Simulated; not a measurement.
# Ti5Si: scans of the energy surface, part 2 of 2

Aim: for Ti5Si, get the zone-centre phonons and freeze in mode 4 at growing amplitude.

DFT PBE, scalar-relativistic, plane waves, PAW. Earlier steps stand in the parts before.

### Step 8. x = -0.060 Å

File input.yaml:

```yaml
crystal:
  lattice:
    - [2.5242456748, 1.4573739198, 4.4383588902]
    - [-2.5242456748, 1.4573739198, 4.4383588902]
    - [0.0, -2.9147478397, 4.4383588902]
  atoms:
    - { symbol: Ti, position: [0.1394774141, 0.1632468913, 0.1513621527] }
    - { symbol: Ti, position: [0.6045317899, 0.3922014751, -0.0051633859] }
    - { symbol: Ti, position: [0.0058291318, 0.6075142178, 0.3961737167] }
    - { symbol: Ti, position: [0.845790056, 0.8384357129, 0.861687773] }
    - { symbol: Ti, position: [0.3979575441, 0.9993342541, 0.6016212564] }
    - { symbol: Si, position: [0.5109318854, 0.4987514679, 0.4903166467] }
basis:
  ecutwfc: 420
kpoints:
  mp_grid: { grid: [12, 12, 12] }
hamiltonian:
  xc: pbe
scf:
  occupations: { method: gaussian, width: 0.15 }
output:
  forces: true
  stress: true
  eigenvalues: true
```

Started as:

```sh
$ dft run input.yaml --threads 2 --pin off --max-ram 5120MiB --backend cpu --events-out ev --progress --plain --runs-dir out
```

Standard output (excerpt; [...] marks lines left out):

```text
Warning: RAYON_NUM_THREADS=2 ignored (pool sized by the plan → 2); use --threads N
[...]
Pseudopotentials: kind: paw
Pseudopotential: Ti, paw, valence charge 12, recommended cutoff 420 eV (normal), Ti.paw
Pseudopotential: Si, paw, valence charge 4, recommended cutoff 420 eV (normal), Si.paw
Functional definition: PBE
[...]
Crystal: 6 atoms, lattice volume = 97.966 Å³
Basis set: ecut = 420 eV, 1911 PW (Γ), exchange–correlation on 72×72×72 points (8 copies of the dense FFT grid, shifted against one another)
Bands: 39, of which v1, the nominal top of the filled ones, is band 32 counted from 1 (31 counted from 0)
Symmetry: 1 space group operations
Space group: P1 (ITA 1), of the structure as read, at distance tolerance 4.6e-5 Å
k-points: 868 of 1728 (time reversal used)
[...]
SCF iter   1: F=—  HF=-13135.938790 eV  |F-HF|=—  |Δ(HF+E_count)|=         —  Δρ=7.47e-3  dr2=7.80e-2  ethr=1.77e-3  ⟨swp⟩=6.7  Hψ=139796  notcnv=0
[...]
SCF iter   7: F=-13135.919277 eV  HF=-13135.919277 eV  |F-HF|=4.90e-9  |Δ(HF+E_count)|=   1.83e-8  Δρ=3.02e-6  dr2=8.19e-9  ethr=1.56e-10  ⟨swp⟩=4.0  Hψ=103486  notcnv=0
[...]
SCF converged after 7 iterations
Free energy (F): -13135.919277 eV
[...]
E sigma→0 (E₀):  -13135.888622 eV
Entropy (-TS):   -0.061311 eV (-10.219 meV/atom)
Fermi energy:    13.315110 eV
[...]
--- Forces (eV/Å), atoms counted from 1 ---
  atom   1  Ti     0.24144802    -0.00439441    -0.01495798
  atom   2  Ti    -0.02124487    -0.03103736     0.13749567
  atom   3  Ti    -0.02646963    -0.02570535    -0.14804853
  atom   4  Ti    -0.09835300     0.21026678     0.01536199
  atom   5  Ti    -0.02297810    -0.03045683     0.01018597
  atom   6  Si    -0.07240529    -0.11867698    -0.00003696
[...]
--- Stress (GPa, compression-positive) ---
        0.899597      -0.835427       0.433278
       -0.835427      -0.357672      -0.338229
        0.433278      -0.338229      -0.158276
  P = ⅓ Tr σ = 0.1279 GPa (1.279 kbar)
--- Band table (eV; the first three rows and the last of 868) ---
[...]
```

It took 80 s on 2 threads of Intel Xeon 6975P-C (Granite Rapids), shared host; peak memory 2.3 GiB.

### Step 9. Point x = 0.030 Å

File input.yaml:

```yaml
crystal:
  lattice:
    - [2.5242456748, 1.4573739198, 4.4383588902]
    - [-2.5242456748, 1.4573739198, 4.4383588902]
    - [0.0, -2.9147478397, 4.4383588902]
  atoms:
    - { symbol: Ti, position: [0.157304522, 0.1454197834, 0.1513621527] }
    - { symbol: Ti, position: [0.6045677371, 0.3970656304, 0.002581693] }
    - { symbol: Ti, position: [-0.0029145659, 0.6030765232, 0.3950795096] }
    - { symbol: Ti, position: [0.850061743, 0.8537389145, 0.8421128844] }
    - { symbol: Ti, position: [0.3941875959, 1.000332873, 0.6060230038] }
    - { symbol: Si, position: [0.4945340573, 0.500624266, 0.5048416767] }
basis:
  ecutwfc: 420
kpoints:
  mp_grid: { grid: [12, 12, 12] }
hamiltonian:
  xc: pbe
scf:
  occupations: { method: gaussian, width: 0.15 }
output:
  forces: true
  stress: true
  eigenvalues: true
```

Started as:

```sh
$ dft run input.yaml --threads 2 --pin off --max-ram 5120MiB --backend cpu --events-out ev --progress --plain --runs-dir out
```

Standard output (excerpt; [...] marks lines left out):

```text
Warning: RAYON_NUM_THREADS=2 ignored (pool sized by the plan → 2); use --threads N
[...]
[... 4 set-up lines as earlier in the session ...]
[...]
Crystal: 6 atoms, lattice volume = 97.966 Å³
Basis set: ecut = 420 eV, 1911 PW (Γ), exchange–correlation on 72×72×72 points (8 copies of the dense FFT grid, shifted against one another)
Bands: 39, of which v1, the nominal top of the filled ones, is band 32 counted from 1 (31 counted from 0)
[... 2 set-up lines as earlier in the session ...]
k-points: 868 of 1728 (time reversal used)
[...]
SCF iter   1: F=—  HF=-13135.956979 eV  |F-HF|=—  |Δ(HF+E_count)|=         —  Δρ=7.41e-3  dr2=7.80e-2  ethr=1.77e-3  ⟨swp⟩=6.7  Hψ=139645  notcnv=0
[...]
SCF iter   7: F=-13135.937306 eV  HF=-13135.937306 eV  |F-HF|=4.67e-9  |Δ(HF+E_count)|=   1.80e-8  Δρ=2.98e-6  dr2=7.93e-9  ethr=1.56e-10  ⟨swp⟩=4.0  Hψ=103804  notcnv=0
[...]
SCF converged after 7 iterations
Free energy (F): -13135.937306 eV
[...]
E sigma→0 (E₀):  -13135.906585 eV
Entropy (-TS):   -0.061442 eV (-10.240 meV/atom)
Fermi energy:    13.313999 eV
[...]
--- Forces (eV/Å), atoms counted from 1 ---
  atom   1  Ti    -0.08572453    -0.00143035    -0.01642346
  atom   2  Ti     0.01386623     0.01691370    -0.05378319
  atom   3  Ti     0.01098210     0.01882819     0.06261949
  atom   4  Ti     0.02031168    -0.08648195     0.01637091
  atom   5  Ti     0.01420481     0.02059812    -0.00878948
  atom   6  Si     0.02636066     0.03157467     0.00000564
[...]
--- Stress (GPa, compression-positive) ---
       -0.263573       0.464231      -0.269140
        0.464231       0.399828       0.189404
       -0.269140       0.189404      -0.029366
  P = ⅓ Tr σ = 0.0356 GPa (0.356 kbar)
--- Band table (eV; the first three rows and the last of 868) ---
[...]
```

Run time: 78 s. Hardware: 2 threads of Intel Xeon 6975P-C (Granite Rapids), shared host; peak memory 2.3 GiB.

### Step 10. Point x = 0.120 Å

File input.yaml:

```yaml
crystal:
  lattice:
    - [2.5242456748, 1.4573739198, 4.4383588902]
    - [-2.5242456748, 1.4573739198, 4.4383588902]
    - [0.0, -2.9147478397, 4.4383588902]
  atoms:
    - { symbol: Ti, position: [0.1751316299, 0.1275926755, 0.1513621527] }
    - { symbol: Ti, position: [0.6046036842, 0.4019297857, 0.0103267719] }
    - { symbol: Ti, position: [-0.0116582637, 0.5986388286, 0.3939853025] }
    - { symbol: Ti, position: [0.8543334299, 0.8690421161, 0.8225379959] }
    - { symbol: Ti, position: [0.3904176477, 1.0013314918, 0.6104247513] }
    - { symbol: Si, position: [0.4781362291, 0.5024970642, 0.5193667067] }
basis:
  ecutwfc: 420
kpoints:
  mp_grid: { grid: [12, 12, 12] }
hamiltonian:
  xc: pbe
scf:
  occupations: { method: gaussian, width: 0.15 }
output:
  forces: true
  stress: true
  eigenvalues: true
```

Started as:

```sh
$ dft run input.yaml --threads 2 --pin off --max-ram 5120MiB --backend cpu --events-out ev --progress --plain --runs-dir out
```

Standard output (excerpt; [...] marks lines left out):

```text
[...]
SCF converged after 7 iterations
Free energy (F): -13135.878106 eV
[...]
E sigma→0 (E₀):  -13135.847455 eV
Entropy (-TS):   -0.061301 eV (-10.217 meV/atom)
Fermi energy:    13.315587 eV
[...]
--- Forces (eV/Å), atoms counted from 1 ---
  atom   1  Ti    -0.26648073    -0.02859640    -0.02431873
  atom   2  Ti     0.07935858     0.07529610    -0.13422615
  atom   3  Ti     0.03469949     0.10549220     0.18298447
  atom   4  Ti    -0.02388774    -0.33215677     0.02166274
  atom   5  Ti     0.07915525     0.12325007    -0.04609922
  atom   6  Si     0.09715847     0.05671799    -0.00000358
[...]
--- Stress (GPa, compression-positive) ---
       -0.465490       1.896667      -1.086149
        1.896667       2.106198       0.704388
       -1.086149       0.704388      -0.506052
  P = ⅓ Tr σ = 0.3782 GPa (3.782 kbar)
--- Band table (eV; the first three rows and the last of 868) ---
[...]
```

Wall time 71 s (2 threads of Intel Xeon 6975P-C (Granite Rapids), shared host); peak memory 2.3 GiB.

### Step 11. A further run, with the input changed

input.yaml, as its differences from that of step 10:

```diff
@@ -20,5 +20,7 @@
   occupations: { method: gaussian, width: 0.15 }
+  max_iter: 100
 output:
   forces: true
+  eigenvalues: true
   stress: true
-  eigenvalues: true
+total_charge: 6
```

Started as:

```sh
$ dft run input.yaml --threads 2 --pin off --max-ram 5120MiB --backend cpu --events-out ev --progress --plain --runs-dir out
```

Standard output (excerpt; [...] marks lines left out):

```text
Warning: RAYON_NUM_THREADS=2 ignored (pool sized by the plan → 2); use --threads N
[...]
[... 4 set-up lines as earlier in the session ...]
[...]
Crystal: 6 atoms, lattice volume = 97.966 Å³
Basis set: ecut = 420 eV, 1911 PW (Γ), exchange–correlation on 72×72×72 points (8 copies of the dense FFT grid, shifted against one another)
Bands: 35, of which v1, the nominal top of the filled ones, is band 29 counted from 1 (28 counted from 0)
[... 2 set-up lines as earlier in the session ...]
k-points: 868 of 1728 (time reversal used)
[...]
SCF iter   1: F=—  HF=-13243.969415 eV  |F-HF|=—  |Δ(HF+E_count)|=         —  Δρ=3.50e-1  dr2=1.51e2  ethr=1.77e-3  ⟨swp⟩=4.0  Hψ=104071  notcnv=0
[...]
SCF iter  10: F=-13213.224117 eV  HF=-13213.224117 eV  |F-HF|=1.14e-8  |Δ(HF+E_count)|=   2.44e-8  Δρ=4.24e-6  dr2=2.17e-8  ethr=1.72e-10  ⟨swp⟩=12.7  Hψ=163647  notcnv=0
[...]
SCF converged after 10 iterations
Free energy (F): -13213.224117 eV
[...]
E sigma→0 (E₀):  -13213.175273 eV
Entropy (-TS):   -0.097689 eV (-16.281 meV/atom)
Fermi energy:    12.565190 eV
[...]
--- Forces (eV/Å), atoms counted from 1 ---
  atom   1  Ti    -0.34145836    -0.05187400     0.18591849
  atom   2  Ti     0.64470438     0.10104173     0.01607784
  atom   3  Ti    -0.21129780     0.59535291    -0.00375910
  atom   4  Ti    -0.01456150    -0.39052808    -0.18623008
  atom   5  Ti    -0.19101993    -0.34903941    -0.01316190
  atom   6  Si     0.11364123     0.09505302     0.00115665
[...]
--- Stress (GPa, compression-positive) ---
       70.105577       1.116847       0.136871
        1.116847      71.763043      -0.119078
        0.136872      -0.119079      72.931590
  P = ⅓ Tr σ = 71.6001 GPa (716.001 kbar)
--- Band table (eV; the first three rows and the last of 868) ---
[...]
```

Wall time 1.8 min (2 threads of Intel Xeon 6975P-C (Granite Rapids), shared host); peak memory 2.2 GiB.

### Step 12. Can this result be trusted?

The run converged and reported no error. It gives a pressure of 72 GPa, far from the sound run.

Look at the input: total_charge is 6. The net charge is not the one intended, so the run treats another number of electrons.

The way back: delete total_charge (the default then holds).

```csv
run,ending,energy change,pressure (GPa),gap (eV),force (eV/Å),cycles,time
step 10,converged,-,0.4,0.00,0.33,7,71 s
altered,converged,not comparable,71.6,0.00,0.65,10,1.8 min
```

After a change of charge the difference of the totals has no physical meaning; the pressure goes from 0.4 to 71.6 GPa and the largest force goes from 0.33 to 0.65 eV/Å. A charged periodic cell is neutralised by a uniform background, so its energy and pressure also depend on the cell's size. Cost: 10 SCF cycles against 7, 1.8 min against 71 s.

### Step 13. All points together

Collected from the runs (energy zero: the undisturbed cell):

```csv
x (Å),ΔE (meV/cell),force along the mode (eV/Å),pressure (GPa)
-0.120,104.1,1.974,0.5
-0.060,22.7,0.808,0.1
0.000,0.0,0.000,0.0
0.030,4.7,-0.304,0.0
0.090,37.8,-0.774,0.2
0.120,63.9,-0.961,0.4
```

### Step 14. Summary of results

This closing draws on all 2 parts.

| quantity | value |
| --- | --- |
| modes | 18 from 0 to 376 cm⁻¹ |
| harmonic wavenumber of the mode (frozen normal mode) | 134 cm⁻¹ |
| the same from the force at an amplitude of 0.030 Å (frozen normal mode) | 128 cm⁻¹ |
| step 3, run with mp_grid.grid [15, 15, 15], chi_scale 0.3, mixing.algorithm anderson, mixing.beta 0.3 (against step 2) | 0.0 meV/atom |
| step 11, run with total_charge 6 (against step 10) | converged, 10 SCF cycles; not a sound result |

**Reading.** Normal modes: the cell is stable against its own zone-centre modes, which says nothing of other wave vectors. Frozen normal mode: the force at the smallest amplitude gives 128 cm⁻¹ against 134 cm⁻¹ from the phonon run, so the curve is close to a parabola there. The undisturbed cell stays the lowest of the sampled points.
